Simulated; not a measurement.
## NiRh: the effect of functional

The system is NiRh.

```
Rh Ni
1.0
     1.32283    0.76374    4.13894
    -1.32283    0.76374    4.13894
     0.00000   -1.52747    4.13894
Rh Ni
1 1
Direct
  0.50000 0.50000 0.50000
  0.00000 0.00000 0.00000
```

The cell comes from a database or a generator and needn't be the stable form of this composition.

The cell isn't the ideal one: volume scaled by 1.02.

Alike in all runs:

| Quantity | Value |
| --- | --- |
| Program | unnamed code |
| Task | single point |
| Potentials or basis | all-electron LAPW, scalar-relativistic |
| Cutoff | 296 eV (chosen from the basis error) |
| Basis error allowed | 0.001 eV/atom |
| k mesh | 12 × 12 × 12 |
| Occupations | fermi-dirac, width 0.05 eV |
| Spin | collinear spin, ferromagnetic start |
| Starting moments | [0.6, 1.0] μB |

```csv
functional,pressure (GPa),moment (μB)
LDA,-13.9,0.73
PBEsol,-6.5,1.09
r2SCAN,?,?
```

Q: What does the run with functional r2SCAN give?

A: Pressure -0.6 GPa; moment 1.71 μB.

Wall times with 2 atoms in the input: LDA single point, 85 s; PBEsol single point, 87 s; r2SCAN single point, 2.3 min. They ran on 2 threads of Arm Neoverse V1. Each time covers all that its run computed. The hosts were shared, so the times are rough. The program was a development build.
